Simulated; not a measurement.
# RbSr3: single points about a listed cell

Each case is one self-consistent run.

Computed with an electronic-structure code (DFT PBEsol, scalar-relativistic, plane waves, PAW, unless a step's input says otherwise).

1 further run of the same task is left out (it didn't finish).

## 1. The starting structure

It takes space group I4/mmm (No. 139, tetragonal). The conventional cell has a = 6.181 Å, b = 6.181 Å, c = 12.752 Å, α = 90.00°, β = 90.00°, γ = 90.00°. Rb (site symmetry 4/mmm) has 12 Sr at 4.37 to 4.44 Å as nearest neighbours. Sr (site symmetry -4m2) has 8 Sr at 4.37 to 4.44 Å and 4 Rb at 4.44 Å as nearest neighbours. Around Sr (site symmetry 4/mmm) lie 4 Rb at 4.37 Å and 8 Sr at 4.44 Å.

Structure file:

```
CELL_PARAMETERS angstrom
-3.09065 3.09065 6.37601
3.09065 -3.09065 6.37601
3.09065 3.09065 -6.37601
ATOMIC_POSITIONS crystal
Rb 0.00000 0.00000 0.00000
Sr 0.75000 0.25000 0.50000
Sr 0.25000 0.75000 0.50000
Sr 0.50000 0.50000 0.00000
```

The structure comes from the Materials Project (structure only).

## 2. A change within a subgroup

The change: strain xx, yy, zz, yz, xz, xy = +3.1, +3.1, +1.0, +6.0, +6.0, -2.5 %; atoms moved by 0.10 Å root mean square, at most 0.16 Å.

input.yaml

```yaml
crystal:
  lattice:
    - [-2.8840084411, 3.6491290411, 6.4397012899]
    - [3.6491290411, -2.8840084411, 6.4397012899]
    - [2.726632594, 2.726632594, -6.0688234099]
  atoms:
    - { symbol: Rb, position: [-0.002357292, -0.002357292, 0.0002619409] }
    - { symbol: Sr, position: [0.7466002319, 0.2348815796, 0.4885693948] }
    - { symbol: Sr, position: [0.2348815796, 0.7466002319, 0.4885693948] }
    - { symbol: Sr, position: [0.5208754805, 0.5208754805, 0.0225992694] }
basis:
  ecutwfc: 420
kpoints:
  mp_grid: { grid: [6, 6, 8] }
hamiltonian:
  xc: pbesol
scf:
  occupations: { method: gaussian, width: 0.1 }
output:
  forces: true
  stress: true
  eigenvalues: true
  populations: true
```

Started as:

```bash
dft run input.yaml --threads 1 --pin off --max-ram 1331MiB --backend cpu --events-out ev --progress --plain --runs-dir out
```

The log of the run:

```text
Warning: RAYON_NUM_THREADS=1 ignored (pool sized by the plan → 1); use --threads N
Engine: dft, aarch64-unknown-linux-gnu
Pseudopotentials: kind: paw
Pseudopotential: Rb, paw, valence charge 9, recommended cutoff 420 eV (normal), Rb.paw
Pseudopotential: Sr, paw, valence charge 10, recommended cutoff 420 eV (normal), Sr.paw
Functional definition: PBEsol
  exchange = pbesol_x
  correlation = pbesol_c
Crystal: 4 atoms, lattice volume = 259.763 Å³
Basis set: ecut = 420 eV, 5107 PW (Γ), exchange–correlation on 108×108×100 points (8 copies of the dense FFT grid, shifted against one another)
Bands: 24, of which v1, the nominal top of the filled ones, is band 20 counted from 1 (19 counted from 0)
Symmetry: 2 space group operations
Space group: Cm (ITA 8), of the structure as read, at distance tolerance 6.4e-5 Å
k-points: 89 of 288 (time reversal used)
Non-local potential: Rb, projectors of the file, l = 0: 3, l = 1: 2, l = 2: 2
Non-local potential: Sr, projectors of the file, l = 0: 3, l = 1: 2, l = 2: 2
PAW form: soft (Blöchl's): semilocal exchange-correlation on the pseudo side does not see the compensation charge
PAW frozen core: Rb, regenerated for the run's functional, and the local potential with it (the file was generated under x = pbe(κ = 0.804, μ = 0.2195149727645171), c = pbe(β = 0.06672455060314922))
PAW frozen core: Sr, regenerated for the run's functional, and the local potential with it (the file was generated under x = pbe(κ = 0.804, μ = 0.2195149727645171), c = pbe(β = 0.06672455060314922))
PAW one-centre angular grid: Rb, 110 points (default); XC on 64 Gauss nodes
PAW one-centre angular grid: Sr, 110 points (default); XC on 64 Gauss nodes
Initial density: superposition of atomic densities (neutral atoms: chi_scale 0, normalization atom), corrected by the library's trained network
Initial wavefunctions: pseudopotential atomic-orbital guess
Functional: x = pbesol(κ = 0.804, μ = 0.12345679012345678), c = pbesol(β = 0.046)
SCF iter   1: F=—  HF=-13692.829640 eV  |F-HF|=—  |Δ(HF+E_count)|=         —  Δρ=1.08e-3  dr2=3.24e-3  ethr=1.77e-3  ⟨swp⟩=10.3  Hψ=12388  notcnv=0
preconditioner: auto → Kerker (q_TF=auto, 1.989 Å⁻¹)  [metal: Δε(μ)=0.007 eV  Ē_g=1.755 eV  σ=0.100 eV  W_gap=0.04  n_scr=36 (ndim 8)  ℏωp=6.1 eV  f_vac=0.000  D(μ)=5.19/eV (n_scr^D=30)]
SCF iter   2: F=—  HF=-13692.830787 eV  |F-HF|=—  |Δ(HF+E_count)|=   1.15e-3  Δρ=5.47e-4  dr2=1.34e-3  ethr=8.32e-6  ⟨swp⟩=3.0  Hψ=5101  notcnv=0
SCF iter   3: F=—  HF=-13692.830871 eV  |F-HF|=—  |Δ(HF+E_count)|=   8.48e-5  Δρ=1.08e-4  dr2=6.57e-5  ethr=3.44e-6  ⟨swp⟩=2.0  Hψ=2488  notcnv=0
SCF iter   4: F=—  HF=-13692.830919 eV  |F-HF|=—  |Δ(HF+E_count)|=   4.79e-5  Δρ=3.55e-5  dr2=8.06e-6  ethr=1.68e-7  ⟨swp⟩=2.6  Hψ=3768  notcnv=0
SCF iter   5: F=—  HF=-13692.830919 eV  |F-HF|=—  |Δ(HF+E_count)|=   8.02e-7  Δρ=1.16e-5  dr2=9.09e-7  ethr=2.07e-8  ⟨swp⟩=2.0  Hψ=2477  notcnv=0
SCF iter   6: F=-13692.830919 eV  HF=-13692.830919 eV  |F-HF|=2.50e-8  |Δ(HF+E_count)|=   4.80e-8  Δρ=3.92e-6  dr2=8.51e-8  ethr=2.56e-10  ⟨swp⟩=7.4  Hψ=14328  notcnv=0
SCF 1 converged in 6 iterations: F = -13692.830919 eV  dr2 = 8.51e-8
SCF converged after 6 iterations
Free energy (F): -13692.830919 eV
Harris-Foulkes:  -13692.830919 eV  (|F-HF|=2.50e-8)
Internal energy: -13692.805050 eV  (E = F + TS)
E sigma→0 (E₀):  -13692.817984 eV
Entropy (-TS):   -0.025869 eV (-6.467 meV/atom)
Fermi energy:    3.754635 eV
--- Per-component energies (eV) ---
  E_band       = -554.099461
  E_kinetic    = 911.358410
  E_local      = -3104.753910  (includes V_loc(G=0)·N_el)
  E_nonlocal   = 788.620954
  E_hartree    = 810.761721
  E_xc         = -634.182031
  E_vxc        = -607.424982  (∫ρ·V_xc dr)
  E_paw        = -10503.046583  (= ΣΔE_a)
  E_vpaw       = -163.425652  (= ΣTr[D̂ρ^β])
  E_aug_tail   = -0.000005  (compensation charges beyond the density's cutoff)
  E_ewald      = -1962.090318
  E_core_change = 0.526713  (= ΣΔE_core)
  E_smearing   = -0.025869  (= −TS)
  E_closure    = -0.000000  (closes the sum)
  Σ components = -13692.830919   (vs F -13692.830919, Δ=0.00e0)
--- Forces (eV/Å), atoms counted from 1 ---
  atom   1  Rb     0.04223534     0.04223534    -0.00395615
  atom   2  Sr     0.08735216    -0.07039696     0.05244091
  atom   3  Sr    -0.07039696     0.08735216     0.05244091
  atom   4  Sr    -0.05919309    -0.05919309    -0.10092632
  max |Σ_I F_I| component: 2.56e-6 eV/Å
--- Stress (GPa, compression-positive) ---
       -0.781912       0.295234      -0.754360
        0.295234      -0.781912      -0.754360
       -0.754360      -0.754360      -0.629509
  P = ⅓ Tr σ = -0.7311 GPa (-7.311 kbar)
--- Band table (eV; the first three rows and the last of 89) ---
  k-point 0: bands = ["-33.2539", "-33.2487", "-33.2383", "-24.3003", "-15.2738", "-15.2541", "-15.2349", "-15.2274", "-15.2250", "-15.2224", "-15.1815", "-15.1764", "-15.1645", "-8.4696", "-8.4229", "-8.4044", "0.5839", "3.4791", "3.9235", "4.1298", "4.3822", "4.4354", "4.4516", "4.6490"]
  k-point 1: bands = ["-33.2534", "-33.2491", "-33.2384", "-24.3002", "-15.2721", "-15.2522", "-15.2367", "-15.2296", "-15.2228", "-15.2155", "-15.1868", "-15.1810", "-15.1641", "-8.4705", "-8.4234", "-8.4053", "0.7417", "3.5963", "3.8050", "3.8620", "4.2786", "4.3281", "4.4042", "4.6700"]
  k-point 2: bands = ["-33.2521", "-33.2501", "-33.2387", "-24.3002", "-15.2684", "-15.2585", "-15.2412", "-15.2241", "-15.2110", "-15.2096", "-15.2047", "-15.1802", "-15.1644", "-8.4722", "-8.4245", "-8.4065", "1.1938", "3.3173", "3.5538", "3.8404", "3.9640", "4.0447", "4.3115", "4.7740"]
  k-point 88: bands = ["-33.2531", "-33.2487", "-33.2391", "-24.3003", "-15.2697", "-15.2609", "-15.2446", "-15.2273", "-15.2106", "-15.1995", "-15.1910", "-15.1800", "-15.1766", "-8.4720", "-8.4220", "-8.4050", "1.5413", "1.8630", "3.4848", "3.5286", "4.3254", "4.3618", "4.7442", "4.8043"]
--- Löwdin populations: 4 sites ---
  site symbol       q [e]
     0     Rb      9.3212
     1     Sr      9.5130
     2     Sr      9.5130
     3     Sr      9.5241
  spilling = 0.028942 (of n_electrons = 39.000000)
```

Run time: 64 s. Hardware: 1 thread of an Arm CPU, shared host; peak memory 0.69 GiB.

Site by site:

```csv
atom,Löwdin electrons
Rb1,9.32
Sr2,9.51
Sr3,9.51
Sr4,9.52
```

The Löwdin counts miss 1.13 of the 39 electrons, which the atomic orbitals do not span, so they are no charges.

## 3. A distortion that keeps the symmetry

The change: strain xx, yy, zz, yz, xz, xy = +0.9, +0.9, -0.6, +0.0, +0.0, +0.0 %.

input.yaml

```yaml
crystal:
  lattice:
    - [-3.1197011006, 3.1197011006, 6.340299372]
    - [3.1197011006, -3.1197011006, 6.340299372]
    - [3.1197011006, 3.1197011006, -6.340299372]
  atoms:
    - { symbol: Rb, position: [0.0, 0.0, 0.0] }
    - { symbol: Sr, position: [0.75, 0.25, 0.5] }
    - { symbol: Sr, position: [0.25, 0.75, 0.5] }
    - { symbol: Sr, position: [0.5, 0.5, 0.0] }
basis:
  ecutwfc: 420
kpoints:
  mp_grid: { grid: [10, 10, 10] }
hamiltonian:
  xc: pbesol
scf:
  occupations: { method: gaussian, width: 0.1 }
output:
  forces: true
  stress: true
  eigenvalues: true
  populations: true
```

Started as:

```bash
dft run input.yaml --threads 1 --pin off --max-ram 1331MiB --backend cpu --events-out ev --progress --plain --runs-dir out
```

The log of the run:

```text
Warning: RAYON_NUM_THREADS=1 ignored (pool sized by the plan → 1); use --threads N
[... 7 set-up lines as earlier in the session ...]
Crystal: 4 atoms, lattice volume = 246.829 Å³
Basis set: ecut = 420 eV, 4829 PW (Γ), exchange–correlation on 108×108×108 points (8 copies of the dense FFT grid, shifted against one another)
Bands: 24, of which v1, the nominal top of the filled ones, is band 20 counted from 1 (19 counted from 0)
Symmetry: 16 space group operations
Space group: I4/mmm (ITA 139), of the structure as read, at distance tolerance 6.3e-5 Å
k-points: 102 of 1000
[... 10 set-up lines as earlier in the session ...]
SCF iter   1: F=—  HF=-13693.086635 eV  |F-HF|=—  |Δ(HF+E_count)|=         —  Δρ=1.02e-3  dr2=1.66e-3  ethr=1.77e-3  ⟨swp⟩=10.1  Hψ=13870  notcnv=0
preconditioner: auto → Kerker (q_TF=auto, 2.006 Å⁻¹)  [metal: Δε(μ)=0.009 eV  Ē_g=1.775 eV  σ=0.100 eV  W_gap=0.05  n_scr=32 (ndim 8)  ℏωp=6.3 eV  f_vac=0.000  D(μ)=4.05/eV (n_scr^D=14)]
SCF iter   2: F=—  HF=-13693.087657 eV  |F-HF|=—  |Δ(HF+E_count)|=   1.02e-3  Δρ=5.19e-4  dr2=7.75e-4  ethr=4.26e-6  ⟨swp⟩=3.5  Hψ=6818  notcnv=0
SCF iter   3: F=—  HF=-13693.087862 eV  |F-HF|=—  |Δ(HF+E_count)|=   2.06e-4  Δρ=1.09e-4  dr2=6.50e-5  ethr=1.99e-6  ⟨swp⟩=2.0  Hψ=2818  notcnv=0
SCF iter   4: F=—  HF=-13693.087959 eV  |F-HF|=—  |Δ(HF+E_count)|=   9.63e-5  Δρ=3.61e-5  dr2=1.03e-5  ethr=1.67e-7  ⟨swp⟩=2.1  Hψ=2891  notcnv=0
SCF iter   5: F=—  HF=-13693.087957 eV  |F-HF|=—  |Δ(HF+E_count)|=   1.77e-6  Δρ=9.85e-6  dr2=9.40e-7  ethr=2.64e-8  ⟨swp⟩=2.0  Hψ=2955  notcnv=0
SCF iter   6: F=-13693.087957 eV  HF=-13693.087957 eV  |F-HF|=3.13e-8  |Δ(HF+E_count)|=   2.78e-7  Δρ=3.04e-6  dr2=6.15e-8  ethr=2.56e-10  ⟨swp⟩=7.7  Hψ=14178  notcnv=0
SCF 1 converged in 6 iterations: F = -13693.087957 eV  dr2 = 6.15e-8
SCF converged after 6 iterations
Free energy (F): -13693.087957 eV
Harris-Foulkes:  -13693.087957 eV  (|F-HF|=3.13e-8)
Internal energy: -13693.067737 eV  (E = F + TS)
E sigma→0 (E₀):  -13693.077847 eV
Entropy (-TS):   -0.020220 eV (-5.055 meV/atom)
Fermi energy:    4.058803 eV
--- Per-component energies (eV) ---
  E_band       = -538.943210
  E_kinetic    = 912.315140
  E_local      = -3039.188887  (includes V_loc(G=0)·N_el)
  E_nonlocal   = 788.641356
  E_hartree    = 785.466184
  E_xc         = -634.785825
  E_vxc        = -608.240231  (∫ρ·V_xc dr)
  E_paw        = -10503.056358  (= ΣΔE_a)
  E_vpaw       = -163.405159  (= ΣTr[D̂ρ^β])
  E_aug_tail   = -0.000005  (compensation charges beyond the density's cutoff)
  E_ewald      = -2002.986054
  E_core_change = 0.526713  (= ΣΔE_core)
  E_smearing   = -0.020220  (= −TS)
  E_closure    = -0.000000  (closes the sum)
  Σ components = -13693.087957   (vs F -13693.087957, Δ=0.00e0)
--- Forces (eV/Å), atoms counted from 1 ---
  atom   1  Rb    -0.00000000    -0.00000000     0.00000000
  atom   2  Sr    -0.00000000     0.00000000     0.00000000
  atom   3  Sr     0.00000000     0.00000000    -0.00000000
  atom   4  Sr     0.00000000     0.00000000    -0.00000000
  max |Σ_I F_I| component: 1.13e-17 eV/Å
--- Stress (GPa, compression-positive) ---
       -0.572028       0.000000      -0.000000
        0.000000      -0.572028       0.000000
       -0.000000       0.000000      -0.618892
  P = ⅓ Tr σ = -0.5876 GPa (-5.876 kbar)
--- Band table (eV; the first three rows and the last of 102) ---
  k-point 0: bands = ["-32.8356", "-32.8284", "-32.8267", "-23.8886", "-14.8509", "-14.8322", "-14.8322", "-14.8257", "-14.8257", "-14.8107", "-14.7633", "-14.7633", "-14.7555", "-8.0270", "-8.0270", "-8.0265", "0.8083", "3.7023", "4.2083", "4.4936", "4.6837", "4.8538", "4.8538", "4.9036"]
  k-point 1: bands = ["-32.8353", "-32.8285", "-32.8269", "-23.8886", "-14.8505", "-14.8321", "-14.8313", "-14.8259", "-14.8255", "-14.8056", "-14.7702", "-14.7630", "-14.7560", "-8.0283", "-8.0274", "-8.0265", "0.9082", "3.7932", "4.1811", "4.4485", "4.5181", "4.6516", "4.7079", "4.9315"]
  k-point 2: bands = ["-32.8344", "-32.8286", "-32.8277", "-23.8885", "-14.8509", "-14.8404", "-14.8303", "-14.8265", "-14.8080", "-14.7976", "-14.7879", "-14.7623", "-14.7577", "-8.0311", "-8.0287", "-8.0265", "1.1989", "3.9649", "4.0469", "4.1402", "4.1977", "4.4030", "4.6578", "4.9879"]
  k-point 101: bands = ["-32.8324", "-32.8317", "-32.8267", "-23.8886", "-14.8525", "-14.8525", "-14.8249", "-14.8098", "-14.8009", "-14.8009", "-14.7827", "-14.7677", "-14.7677", "-8.0299", "-8.0265", "-8.0265", "1.7922", "2.0946", "3.7454", "3.7644", "4.6579", "4.6579", "5.0917", "5.2087"]
--- Löwdin populations: 4 sites ---
  site symbol       q [e]
     0     Rb      9.3670
     1     Sr      9.5307
     2     Sr      9.5307
     3     Sr      9.5358
  spilling = 0.026557 (of n_electrons = 39.000000)
```

Run time: 38 s. Hardware: 1 thread of an Arm CPU, shared host; peak memory 0.72 GiB.

By site:

```csv
atom,Löwdin electrons
Rb1,9.37
Sr2,9.53
Sr3,9.53
Sr4,9.54
```

The Löwdin counts miss 1.04 of the 39 electrons, which the atomic orbitals do not span, so they are no charges.

(Part 1 of 2 ends here.)
